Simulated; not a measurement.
# TaRu: candidate structures

Which of 3 starting structures gives the lowest energy for TaRu? Each is relaxed alike.

Program: an electronic-structure code. Level of theory: DFT PBE, scalar-relativistic, plane waves, PAW. These are calculated values, not measurements.

### 1 The structure to begin with

Symmetry: P4/mmm, No. 123, tetragonal system. The conventional cell has a = 3.053 Å, b = 3.053 Å, c = 3.389 Å, α = 90.00°, β = 90.00°, γ = 90.00°. Ta (site symmetry 4/mmm) has 8 Ru at 2.74 Å and 4 Ta at 3.05 Å as nearest neighbours. Ru (site symmetry 4/mmm) has 8 Ta at 2.74 Å and 4 Ru at 3.05 Å as nearest neighbours.

Coordinates:

```cif
data_structure
_symmetry_space_group_name_H-M 'P 1'
_symmetry_Int_Tables_number 1
_cell_length_a 3.0530
_cell_length_b 3.0530
_cell_length_c 3.3890
_cell_angle_alpha 90.000
_cell_angle_beta 90.000
_cell_angle_gamma 90.000
_cell_volume 31.59
loop_
_atom_site_label
_atom_site_type_symbol
_atom_site_fract_x
_atom_site_fract_y
_atom_site_fract_z
_atom_site_occupancy
Ta1 Ta 0.50000 0.50000 0.50000 1
Ru1 Ru 0.00000 0.00000 0.00000 1
```

This is candidate A: structure reported for this formula (P4/mmm, No. 123).

### 2 Probe: one point at the start (candidate A)

The input, input.yaml:

```yaml
crystal:
  lattice:
    - [3.053, 0.0, 0.0]
    - [0.0, 3.053, 0.0]
    - [0.0, 0.0, 3.389]
  atoms:
    - { symbol: Ta, position: [0.5, 0.5, 0.5] }
    - { symbol: Ru, position: [0.0, 0.0, 0.0] }
basis:
  ecutwfc: 420
kpoints:
  mp_grid: { grid: [6, 6, 6] }
hamiltonian:
  xc: pbe
scf:
  occupations: { method: gaussian, width: 0.1 }
  lower_state_search: "off"
output:
  forces: true
  stress: true
  eigenvalues: true
```

Launch:

```console
$ dft run input.yaml --threads 1 --pin off --max-ram 2560MiB --backend cpu --events-out ev --progress --plain --runs-dir out
```

Output, shortened:

```text
Warning: RAYON_NUM_THREADS=1 ignored (pool sized by the plan → 1); use --threads N
[...]
Pseudopotentials: kind: paw
Pseudopotential: Ta, paw, valence charge 13, recommended cutoff 420 eV (normal), Ta.paw
Pseudopotential: Ru, paw, valence charge 16, recommended cutoff 420 eV (normal), Ru.paw
Functional definition: PBE
[...]
Crystal: 2 atoms, lattice volume = 31.588 Å³
Basis set: ecut = 420 eV, 643 PW (Γ), exchange–correlation on 48×48×48 points (8 copies of the dense FFT grid, shifted against one another)
Bands: 19, of which v1, the nominal top of the filled ones, is band 15 counted from 1 (14 counted from 0)
Symmetry: 16 space group operations
Space group: P4/mmm (ITA 123), of the structure as read, at distance tolerance 3.2e-5 Å
[...]
SCF converged after 6 iterations
Free energy (F): -15811.559098 eV
[...]
E sigma→0 (E₀):  -15811.554304 eV
Entropy (-TS):   -0.009588 eV (-4.794 meV/atom)
Fermi energy:    21.514869 eV
[...]
--- Forces (eV/Å), atoms counted from 1 ---
  atom   1  Ta     0.00000000    -0.00000000     0.00000000
  atom   2  Ru    -0.00000000     0.00000000     0.00000000
[...]
--- Stress (GPa, compression-positive) ---
        2.485737       0.000000       0.000000
        0.000000       2.485737       0.000000
        0.000000       0.000000       3.555689
  P = ⅓ Tr σ = 2.8424 GPa (28.424 kbar)
--- Band table (eV; the first three rows and the last of 40) ---
  k-point 0: bands = ["-51.5413", "-46.8992", "-21.5428", "-21.4950", "-21.4950", "-13.3209", "-13.1990", "-13.1990", "12.7947", "15.5928", "15.8094", "19.0668", "19.0668", "19.9115", "21.8970", "23.2397", "25.7973", "25.9028", "25.9028"]
[...]
```

Run time: 3.5 s. Hardware: 1 thread of Intel Xeon at 2.50GHz (Skylake/Cascade Lake), shared host; peak memory 0.33 GiB.

Read-out: pressure 2.8 GPa, largest force 0.00 eV/Å, gap on this mesh none (metal). The gap decides the next run's mesh: 18×18×16 points.

### 3 The relaxation (candidate A)

input.yaml: that of step 2 with these lines changed.

```diff
@@ -11,3 +11,3 @@
 kpoints:
-  mp_grid: { grid: [6, 6, 6] }
+  mp_grid: { grid: [18, 18, 16] }
 hamiltonian:
@@ -16,3 +16,2 @@
   occupations: { method: gaussian, width: 0.1 }
-  lower_state_search: "off"
 output:
@@ -21 +20,6 @@
   eigenvalues: true
+relax:
+  adjacent_minimum: "off"
+  f_tol: 0.01
+  max_steps: 80
+  cell: { stress_tol: 0.05 }
```

Launch:

```console
$ dft run input.yaml --threads 1 --pin off --max-ram 2560MiB --backend cpu --events-out ev --progress --plain --runs-dir out
```

Output:

```text
Warning: RAYON_NUM_THREADS=1 ignored (pool sized by the plan → 1); use --threads N
Engine: dft, x86_64-unknown-linux-gnu
[... 4 set-up lines as earlier in the session ...]
  parameter kappa = 0.804
  parameter beta = 0.06672455060314922
  exchange = pbe_x(kappa = kappa, mu = beta*pi^2/3)
  correlation = pbe_c(beta = beta)
Crystal: 2 atoms, lattice volume = 31.588 Å³
Basis set: ecut = 420 eV, 643 PW (Γ), exchange–correlation on 48×48×48 points (8 copies of the dense FFT grid, shifted against one another)
Bands: 19, of which v1, the nominal top of the filled ones, is band 15 counted from 1 (14 counted from 0)
[... 2 set-up lines as earlier in the session ...]
k-points: 495 of 5184
Non-local potential: Ta, projectors of the file, l = 0: 3, l = 1: 2, l = 2: 2, l = 3: 1
Non-local potential: Ru, projectors of the file, l = 0: 3, l = 1: 2, l = 2: 2, l = 3: 1
PAW form: soft (Blöchl's): semilocal exchange-correlation on the pseudo side does not see the compensation charge
PAW one-centre angular grid: Ta, 590 points (default); XC on 64 Gauss nodes
PAW one-centre angular grid: Ru, 590 points (default); XC on 64 Gauss nodes
Initial density: superposition of atomic densities (neutral atoms: chi_scale 0, normalization atom), corrected by the library's trained network
Initial wavefunctions: pseudopotential atomic-orbital guess
Functional: x = pbe(κ = 0.804, μ = 0.2195149727645171), c = pbe(β = 0.06672455060314922)
SCF iter   1: F=—  HF=-15811.556182 eV  |F-HF|=—  |Δ(HF+E_count)|=         —  Δρ=3.53e-3  dr2=3.93e-3  ethr=1.77e-3  ⟨swp⟩=5.0  Hψ=39280  notcnv=0
preconditioner: auto → none  [metal: Δε(μ)=0.002 eV  Ē_g=5.577 eV  σ=0.100 eV  W_gap=0.01  n_scr=6 (ndim 8)  ℏωp=23.8 eV  f_vac=0.000  D(μ)=1.97/eV (n_scr^D=18)  sad-step TF]
SCF iter   2: F=—  HF=-15811.557052 eV  |F-HF|=—  |Δ(HF+E_count)|=   8.70e-4  Δρ=2.46e-3  dr2=2.74e-3  ethr=1.35e-5  ⟨swp⟩=2.0  Hψ=18951  notcnv=0
SCF iter   3: F=—  HF=-15811.556707 eV  |F-HF|=—  |Δ(HF+E_count)|=   3.45e-4  Δρ=4.70e-4  dr2=5.66e-5  ethr=9.44e-6  ⟨swp⟩=1.6  Hψ=10085  notcnv=0
SCF iter   4: F=—  HF=-15811.556709 eV  |F-HF|=—  |Δ(HF+E_count)|=   2.43e-6  Δρ=2.11e-4  dr2=1.67e-5  ethr=1.95e-7  ⟨swp⟩=2.0  Hψ=16464  notcnv=0
iter 5 did not close the SCF: its close was put off for the readings that it lacked (scf_convergence_deferred on its scf_iter line)
SCF iter   5: F=-15811.556708 eV  HF=-15811.556708 eV  |F-HF|=3.53e-9  |Δ(HF+E_count)|=   1.19e-6  Δρ=2.60e-5  dr2=8.28e-8  ethr=5.77e-8  ⟨swp⟩=1.9  Hψ=11319  notcnv=0
SCF iter   6: F=-15811.556708 eV  HF=-15811.556708 eV  |F-HF|=3.62e-9  |Δ(HF+E_count)|=   1.86e-8  Δρ=5.83e-6  dr2=7.34e-9  ethr=2.86e-10  ⟨swp⟩=3.2  Hψ=37103  notcnv=0
the search or the solves at the SCF's close seem to have found levels that the self-consistency loop had missed (the run counts 1). By its estimate they hold under 1e-12 electrons; where the run keeps them, the occupations were computed again with them
SCF 1 converged in 6 iterations: F = -15811.556708 eV  dr2 = 7.34e-9
relax step   1: F+E_penalty+E_count = -15811.55670826 eV  Δ(F+E_penalty+E_count) = +0.000e0 eV  max|allowed force component| = 5.522e-30 eV/Å  Δτ_max = 0.0000 Å  P = +3.128 GPa  Ω = 31.588 Å³  (6 SCF iters, dr2 threshold 1.00e-7 eV, accepted)
Crystal: 2 atoms, lattice volume = 32.808 Å³
Initial density: handed on by an earlier stage of this run
Initial wavefunctions: those handed on with the density
iter 1 solved again at ethr=2.66e-4 eV; its pass at ethr=3.10e-3 eV (dr2=7.71e-2 eV) is discarded
SCF iter   1: F=—  HF=-15811.552534 eV  |F-HF|=—  |Δ(HF+E_count)|=         —  Δρ=1.11e-2  dr2=7.76e-2  ethr=2.66e-4  ⟨swp⟩=1.0  Hψ=54756  notcnv=0
preconditioner: auto → none  [metal: Δε(μ)=0.003 eV  Ē_g=5.354 eV  σ=0.100 eV  W_gap=0.02  n_scr=6 (ndim 8)  ℏωp=23.4 eV  f_vac=0.000  D(μ)=2.20/eV (n_scr^D=26)]
SCF iter   2: F=—  HF=-15811.545275 eV  |F-HF|=—  |Δ(HF+E_count)|=   7.26e-3  Δρ=3.94e-3  dr2=1.06e-2  ethr=2.66e-4  ⟨swp⟩=1.0  Hψ=9407  notcnv=0
SCF iter   3: F=—  HF=-15811.543875 eV  |F-HF|=—  |Δ(HF+E_count)|=   1.40e-3  Δρ=1.05e-3  dr2=5.46e-4  ethr=3.64e-5  ⟨swp⟩=1.1  Hψ=9484  notcnv=0
SCF iter   4: F=—  HF=-15811.543799 eV  |F-HF|=—  |Δ(HF+E_count)|=   7.58e-5  Δρ=2.05e-4  dr2=6.40e-6  ethr=1.88e-6  ⟨swp⟩=2.1  Hψ=14915  notcnv=0
SCF iter   5: F=—  HF=-15811.543832 eV  |F-HF|=—  |Δ(HF+E_count)|=   3.31e-5  Δρ=3.03e-5  dr2=3.26e-7  ethr=2.21e-8  ⟨swp⟩=2.2  Hψ=13122  notcnv=0
SCF iter   6: F=-15811.543832 eV  HF=-15811.543832 eV  |F-HF|=1.56e-10  |Δ(HF+E_count)|=   4.27e-9  Δρ=4.33e-6  dr2=2.01e-9  ethr=6.90e-10  ⟨swp⟩=4.9  Hψ=37718  notcnv=0
SCF 2 converged in 6 iterations: F = -15811.543832 eV  dr2 = 2.01e-9
relax step   2: F+E_penalty+E_count = -15811.54383243 eV  Δ(F+E_penalty+E_count) = +1.288e-2 eV  max|allowed force component| = 5.522e-30 eV/Å  Δτ_max = 0.0000 Å  P = -6.149 GPa  Ω = 32.808 Å³  energy of the carried Pulay correction = -5.276e-4 eV  (6 SCF iters, dr2 threshold 2.00e-7 eV, rejected (line search))
Crystal: 2 atoms, lattice volume = 31.975 Å³
iter 1 solved again at ethr=1.16e-4 eV; its pass at ethr=3.10e-3 eV (dr2=3.36e-2 eV) is discarded
SCF iter   1: F=—  HF=-15811.564098 eV  |F-HF|=—  |Δ(HF+E_count)|=         —  Δρ=7.10e-3  dr2=3.08e-2  ethr=1.16e-4  ⟨swp⟩=1.0  Hψ=49061  notcnv=0
preconditioner: auto → none  [metal: Δε(μ)=0.002 eV  Ē_g=5.460 eV  σ=0.100 eV  W_gap=0.01  n_scr=6 (ndim 8)  ℏωp=23.7 eV  f_vac=0.000  D(μ)=2.01/eV (n_scr^D=18)]
SCF iter   2: F=—  HF=-15811.561139 eV  |F-HF|=—  |Δ(HF+E_count)|=   2.96e-3  Δρ=2.62e-3  dr2=4.53e-3  ethr=1.06e-4  ⟨swp⟩=1.0  Hψ=9408  notcnv=0
SCF iter   3: F=—  HF=-15811.560565 eV  |F-HF|=—  |Δ(HF+E_count)|=   5.74e-4  Δρ=5.24e-4  dr2=1.32e-4  ethr=1.56e-5  ⟨swp⟩=1.1  Hψ=9476  notcnv=0
SCF iter   4: F=—  HF=-15811.560555 eV  |F-HF|=—  |Δ(HF+E_count)|=   9.91e-6  Δρ=1.08e-4  dr2=1.48e-6  ethr=4.55e-7  ⟨swp⟩=2.2  Hψ=13193  notcnv=0
SCF iter   5: F=—  HF=-15811.560585 eV  |F-HF|=—  |Δ(HF+E_count)|=   3.01e-5  Δρ=1.20e-5  dr2=2.84e-8  ethr=5.11e-9  ⟨swp⟩=2.2  Hψ=15020  notcnv=0
SCF iter   6: F=—  HF=-15811.560585 eV  |F-HF|=—  |Δ(HF+E_count)|=   1.50e-9  Δρ=2.58e-6  dr2=5.82e-10  ethr=9.81e-11  ⟨swp⟩=2.4  Hψ=14539  notcnv=0
SCF iter   7: F=—  HF=-15811.560585 eV  |F-HF|=—  |Δ(HF+E_count)|=  1.36e-10  Δρ=7.24e-7  dr2=5.07e-11  ethr=1.00e-12  ⟨swp⟩=6.4  Hψ=44117  notcnv=0
SCF iter   8: F=-15811.560585 eV  HF=-15811.560585 eV  |F-HF|=9.09e-12  |Δ(HF+E_count)|=  1.27e-11  Δρ=9.63e-8  dr2=1.07e-12  ethr=1.00e-12  ⟨swp⟩=5.3  Hψ=38662  notcnv=0
SCF 3 converged in 8 iterations: F = -15811.560585 eV  dr2 = 1.07e-12
relax step   3: F+E_penalty+E_count = -15811.56058476 eV  Δ(F+E_penalty+E_count) = -3.876e-3 eV  max|allowed force component| = 1.104e-29 eV/Å  Δτ_max = 0.0000 Å  P = +0.003 GPa  Ω = 31.975 Å³  energy of the carried Pulay correction = -1.659e-4 eV  (8 SCF iters, accepted)
Crystal: 2 atoms, lattice volume = 31.984 Å³
iter 1 solved again at ethr=5.74e-8 eV; its pass at ethr=3.10e-3 eV (dr2=1.66e-5 eV) is discarded
SCF iter   1: F=—  HF=-15811.560557 eV  |F-HF|=—  |Δ(HF+E_count)|=         —  Δρ=2.45e-4  dr2=6.40e-6  ethr=5.74e-8  ⟨swp⟩=3.3  Hψ=52323  notcnv=0
preconditioner: auto → none  [metal: Δε(μ)=0.005 eV  Ē_g=5.482 eV  σ=0.100 eV  W_gap=0.03  n_scr=6 (ndim 8)  ℏωp=23.7 eV  f_vac=0.000  D(μ)=2.04/eV (n_scr^D=18)]
SCF iter   2: F=—  HF=-15811.560586 eV  |F-HF|=—  |Δ(HF+E_count)|=   2.93e-5  Δρ=1.19e-4  dr2=1.37e-6  ethr=2.21e-8  ⟨swp⟩=1.0  Hψ=9409  notcnv=0
SCF iter   3: F=—  HF=-15811.560586 eV  |F-HF|=—  |Δ(HF+E_count)|=   1.35e-7  Δρ=1.49e-5  dr2=5.96e-8  ethr=4.73e-9  ⟨swp⟩=1.2  Hψ=9529  notcnv=0
iter 4 did not close the SCF: its close was put off for the readings that it lacked (scf_convergence_deferred on its scf_iter line)
SCF iter   4: F=-15811.560586 eV  HF=-15811.560586 eV  |F-HF|=1.38e-10  |Δ(HF+E_count)|=   1.56e-8  Δρ=1.59e-6  dr2=3.65e-10  ethr=2.05e-10  ⟨swp⟩=2.1  Hψ=14068  notcnv=0
iter 5 did not close the SCF: its close was put off for the readings that it lacked (scf_convergence_deferred on its scf_iter line)
SCF iter   5: F=-15811.560586 eV  HF=-15811.560586 eV  |F-HF|=3.64e-12  |Δ(HF+E_count)|=  6.73e-11  Δρ=6.25e-7  dr2=2.83e-11  ethr=1.26e-12  ⟨swp⟩=2.3  Hψ=15315  notcnv=0
SCF iter   6: F=-15811.560586 eV  HF=-15811.560586 eV  |F-HF|=3.64e-12  |Δ(HF+E_count)|=  9.09e-12  Δρ=9.79e-8  dr2=2.15e-12  ethr=1.00e-12  ⟨swp⟩=1.1  Hψ=20838  notcnv=0
SCF 4 converged in 6 iterations: F = -15811.560586 eV  dr2 = 2.15e-12
relax step   4: F+E_penalty+E_count = -15811.56058648 eV  Δ(F+E_penalty+E_count) = -1.725e-6 eV  max|allowed force component| = 1.193e-28 eV/Å  Δτ_max = 0.0000 Å  P = -0.077 GPa  Ω = 31.984 Å³  energy of the carried Pulay correction = -1.716e-4 eV  (6 SCF iters, dr2 threshold 5.20e-8 eV, accepted)
Crystal: 2 atoms, lattice volume = 31.974 Å³
iter 1 solved again at ethr=1.41e-8 eV; its pass at ethr=3.10e-3 eV (dr2=4.09e-6 eV) is discarded
SCF iter   1: F=—  HF=-15811.560576 eV  |F-HF|=—  |Δ(HF+E_count)|=         —  Δρ=1.13e-4  dr2=2.34e-6  ethr=1.41e-8  ⟨swp⟩=2.5  Hψ=48705  notcnv=0
preconditioner: auto → none  [metal: Δε(μ)=0.009 eV  Ē_g=5.483 eV  σ=0.100 eV  W_gap=0.05  n_scr=6 (ndim 8)  ℏωp=23.7 eV  f_vac=0.000  D(μ)=2.05/eV (n_scr^D=18)]
SCF iter   2: F=—  HF=-15811.560606 eV  |F-HF|=—  |Δ(HF+E_count)|=   2.95e-5  Δρ=5.24e-5  dr2=4.19e-7  ethr=8.08e-9  ⟨swp⟩=1.0  Hψ=9414  notcnv=0
iter 3 did not close the SCF: its close was put off for the readings that it lacked (scf_convergence_deferred on its scf_iter line)
SCF iter   3: F=-15811.560606 eV  HF=-15811.560606 eV  |F-HF|=1.12e-8  |Δ(HF+E_count)|=  5.93e-10  Δρ=7.27e-6  dr2=1.64e-8  ethr=1.45e-9  ⟨swp⟩=1.0  Hψ=9418  notcnv=0
iter 4 did not close the SCF: its close was put off for the readings that it lacked (scf_convergence_deferred on its scf_iter line)
SCF iter   4: F=-15811.560606 eV  HF=-15811.560606 eV  |F-HF|=1.02e-10  |Δ(HF+E_count)|=   3.72e-9  Δρ=9.97e-7  dr2=2.02e-10  ethr=5.64e-11  ⟨swp⟩=2.1  Hψ=13501  notcnv=0
iter 5 did not close the SCF: its close was put off for the readings that it lacked (scf_convergence_deferred on its scf_iter line)
SCF iter   5: F=-15811.560606 eV  HF=-15811.560606 eV  |F-HF|=7.28e-12  |Δ(HF+E_count)|=  2.91e-11  Δρ=3.66e-7  dr2=1.81e-11  ethr=1.00e-12  ⟨swp⟩=2.2  Hψ=15149  notcnv=0
SCF iter   6: F=-15811.560606 eV  HF=-15811.560606 eV  |F-HF|=7.28e-12  |Δ(HF+E_count)|=  7.28e-12  Δρ=3.26e-8  dr2=3.64e-13  ethr=1.00e-12  ⟨swp⟩=1.1  Hψ=20824  notcnv=0
SCF 5 converged in 6 iterations: F = -15811.560606 eV  dr2 = 3.64e-13
relax step   5: F+E_penalty+E_count = -15811.56060552 eV  Δ(F+E_penalty+E_count) = -1.903e-5 eV  max|allowed force component| = 3.550e-30 eV/Å  Δτ_max = 0.0000 Å  P = +0.001 GPa  Ω = 31.974 Å³  energy of the carried Pulay correction = -1.667e-4 eV  (6 SCF iters, dr2 threshold 4.39e-8 eV, accepted)
Initial wavefunctions: pseudopotential atomic-orbital guess (no wavefunctions were taken with the density)
iter 1 solved again at ethr=3.67e-8 eV; its pass at ethr=3.10e-3 eV (dr2=1.06e-5 eV) is discarded
SCF iter   1: F=—  HF=-15811.560728 eV  |F-HF|=—  |Δ(HF+E_count)|=         —  Δρ=1.60e-4  dr2=2.04e-7  ethr=3.67e-8  ⟨swp⟩=3.0  Hψ=67574  notcnv=0
SCF iter   2: F=—  HF=-15811.560769 eV  |F-HF|=—  |Δ(HF+E_count)|=   4.07e-5  Δρ=7.99e-5  dr2=4.91e-8  ethr=7.04e-10  ⟨swp⟩=2.0  Hψ=12317  notcnv=0
SCF iter   3: F=—  HF=-15811.560773 eV  |F-HF|=—  |Δ(HF+E_count)|=   3.62e-6  Δρ=1.90e-6  dr2=3.26e-10  ethr=1.69e-10  ⟨swp⟩=1.0  Hψ=9410  notcnv=0
iter 4 did not close the SCF: its close was put off for the readings that it lacked (scf_convergence_deferred on its scf_iter line)
SCF iter   4: F=-15811.560773 eV  HF=-15811.560773 eV  |F-HF|=2.91e-11  |Δ(HF+E_count)|=   1.40e-9  Δρ=3.95e-7  dr2=1.55e-11  ethr=1.12e-12  ⟨swp⟩=2.1  Hψ=16058  notcnv=0
iter 5 did not close the SCF: its close was put off for the readings that it lacked (scf_convergence_deferred on its scf_iter line)
SCF iter   5: F=-15811.560773 eV  HF=-15811.560773 eV  |F-HF|=0.00e0  |Δ(HF+E_count)|=  3.27e-11  Δρ=9.85e-8  dr2=7.87e-13  ethr=1.00e-12  ⟨swp⟩=1.0  Hψ=9405  notcnv=0
iter 6 did not close the SCF: its close was put off for the readings that it lacked (scf_convergence_deferred on its scf_iter line)
SCF iter   6: F=-15811.560773 eV  HF=-15811.560773 eV  |F-HF|=3.64e-12  |Δ(HF+E_count)|=  3.64e-12  Δρ=1.18e-8  dr2=1.57e-14  ethr=1.00e-12  ⟨swp⟩=1.0  Hψ=9405  notcnv=0
iter 7 did not close the SCF: its close was put off for the readings that it lacked (scf_convergence_deferred on its scf_iter line)
SCF iter   7: F=-15811.560773 eV  HF=-15811.560773 eV  |F-HF|=3.64e-12  |Δ(HF+E_count)|=  7.28e-12  Δρ=2.80e-9  dr2=2.93e-15  ethr=1.00e-12  ⟨swp⟩=1.0  Hψ=9405  notcnv=0
SCF iter   8: F=-15811.560773 eV  HF=-15811.560773 eV  |F-HF|=3.64e-12  |Δ(HF+E_count)|=  3.64e-12  Δρ=2.79e-10  dr2=1.10e-17  ethr=1.00e-12  ⟨swp⟩=2.2  Hψ=28016  notcnv=0
SCF 6 converged in 8 iterations: F = -15811.560773 eV  dr2 = 1.10e-17
relax step   6: F+E_penalty+E_count = -15811.56077254 eV  Δ(F+E_penalty+E_count) = -1.670e-4 eV  max|allowed force component| = 1.972e-30 eV/Å  Δτ_max = 0.0000 Å  P = +0.001 GPa  Ω = 31.974 Å³  stress off target by 4.41e-3 GPa  SCF on the basis re-selected at this cell (its energy is not comparable with the rows above)  (8 SCF iters)
basis re-selected at this cell: Δ(F+E_penalty+E_count) = -1.670e-4 eV, ΔP = +0.000 GPa vs the last step (what re-selecting the basis moved, of the pressure what is left beyond the Pulay correction that the steps carried, after the strain that the cell walked since its last selection, with what the two solves' SCF thresholds leave and, on support functions, any second-order correction that the steps lacked; it is no measure of the basis error at this ecutwfc). This SCF's stress stands 4.41e-3 GPa from its target on what of the cell is left free (relax.cell.stress_tol is 5.00e-2 GPa) and its largest allowed force component is 1.97e-30 eV/Å (relax.f_tol is 1.00e-2 eV/Å): within both
SCF converged after 8 iterations
Free energy (F): -15811.560773 eV
Harris-Foulkes:  -15811.560773 eV  (|F-HF|=3.64e-12)
Internal energy: -15811.550543 eV  (E = F + TS)
E sigma→0 (E₀):  -15811.555658 eV
Entropy (-TS):   -0.010230 eV (-5.115 meV/atom)
Fermi energy:    21.147477 eV
--- Per-component energies (eV) ---
  E_band       = -179.194342
  E_kinetic    = 879.758650
  E_local      = -1943.084279  (includes V_loc(G=0)·N_el)
  E_nonlocal   = 357.219951
  E_hartree    = 652.470796
  E_xc         = -409.141038
  E_vxc        = -443.411194  (∫ρ·V_xc dr)
  E_paw        = -11857.279023  (= ΣΔE_a)
  E_vpaw       = -334.619043  (= ΣTr[D̂ρ^β])
  E_aug_tail   = -0.000020  (compensation charges beyond the density's cutoff)
  E_ewald      = -3491.495580
  E_smearing   = -0.010230  (= −TS)
  E_closure    = 0.000000  (closes the sum)
  Σ components = -15811.560773   (vs F -15811.560773, Δ=0.00e0)
--- Forces (eV/Å), atoms counted from 1 ---
  atom   1  Ta     0.00000000     0.00000000     0.00000000
  atom   2  Ru     0.00000000    -0.00000000     0.00000000
  max |Σ_I F_I| component: 3.16e-30 eV/Å
--- Stress (GPa, compression-positive) ---
       -0.000246       0.000000       0.000000
        0.000000      -0.000246       0.000000
        0.000000       0.000000       0.004413
  P = ⅓ Tr σ = 0.0013 GPa (0.013 kbar)
--- Band table (eV; the first three rows and the last of 495) ---
  k-point 0: bands = ["-51.7723", "-47.2672", "-21.7730", "-21.7264", "-21.7264", "-13.6919", "-13.5561", "-13.5561", "12.5558", "15.3946", "15.6246", "18.8207", "18.8207", "19.6973", "21.5520", "22.9314", "25.4164", "25.5222", "25.5222"]
  k-point 1: bands = ["-51.7721", "-47.2672", "-21.7741", "-21.7261", "-21.7261", "-13.6989", "-13.5565", "-13.5565", "12.6301", "15.4451", "15.6614", "18.8325", "18.8325", "19.7174", "21.4634", "22.9186", "25.3045", "25.3045", "25.3733"]
  k-point 2: bands = ["-51.7716", "-47.2671", "-21.7774", "-21.7250", "-21.7250", "-13.7189", "-13.5576", "-13.5576", "12.8494", "15.5902", "15.7712", "18.8684", "18.8684", "19.7760", "21.2099", "22.8698", "24.7747", "24.7747", "25.2499"]
  k-point 494: bands = ["-51.7450", "-47.2234", "-21.8565", "-21.8565", "-21.7763", "-13.9525", "-13.9525", "-13.7841", "17.3272", "17.7692", "17.7692", "17.9669", "18.6418", "18.6418", "20.7873", "21.4677", "24.8154", "26.2632", "28.6895"]
--- Relaxed structure (5 steps of the walk, 4 accepted, 1 SCFs on fresh bases) ---
  F+E_penalty+E_count = -15811.56077254 eV   max|allowed force component| = 1.972e-30 eV/Å   (the final SCF, on the basis selected at the relaxed cell)
  cell:  # Å, volume = 31.9743 Å³
    - [3.059334343041526, 1.1625337808821757e-35, 0.0]
    - [1.1625337808821757e-35, 3.059334343041526, 0.0]
    - [0.0, 0.0, 3.4162350839082287]
  atoms:
    - { symbol: Ta, position: [0.5, 0.5, 0.5] }
    - { symbol: Ru, position: [3.942699689623395e-36, -1.9713498448116976e-36, 0.0] }
```

Run time: 3.4 min. Hardware: 1 thread of Intel Xeon at 2.50GHz (Skylake/Cascade Lake), shared host; peak memory 0.58 GiB.

Step by step:

```
step  energy from step 1 (eV/cell)  largest force component (eV/Å)  pressure (GPa)  volume (Å³)
   1                        0.0000                          0.0000            3.13        31.59
   2                        0.0129                          0.0000           -6.15        32.81
   3                       -0.0039                          0.0000            0.00        31.98
   4                       -0.0039                          0.0000           -0.08        31.98
   5                       -0.0039                          0.0000            0.00        31.97
   6                       -0.0041                          0.0000            0.00        31.97
```

Step 1 is the start. Step 6 repeats the geometry before it on a plane-wave basis chosen anew for that cell, so its energy need not be comparable with the rows above. Step 2 was tried and not accepted.

|  | before | after | change |
| --- | --- | --- | --- |
| a (Å) | 3.053 | 3.059 | +0.2 % |
| b (Å) | 3.053 | 3.059 | +0.2 % |
| c (Å) | 3.389 | 3.416 | +0.8 % |
| volume (Å³/atom) | 15.79 | 15.99 | +1.2 % |
| shortest distance (Å) | 2.744 | 2.756 | +0.4 % |
| space group (0.01 Å) | P4/mmm | P4/mmm | same |

Forces and stress were held to the start's 16 operations: a distortion of lower symmetry was not tested.

[end of part 1 of 3]
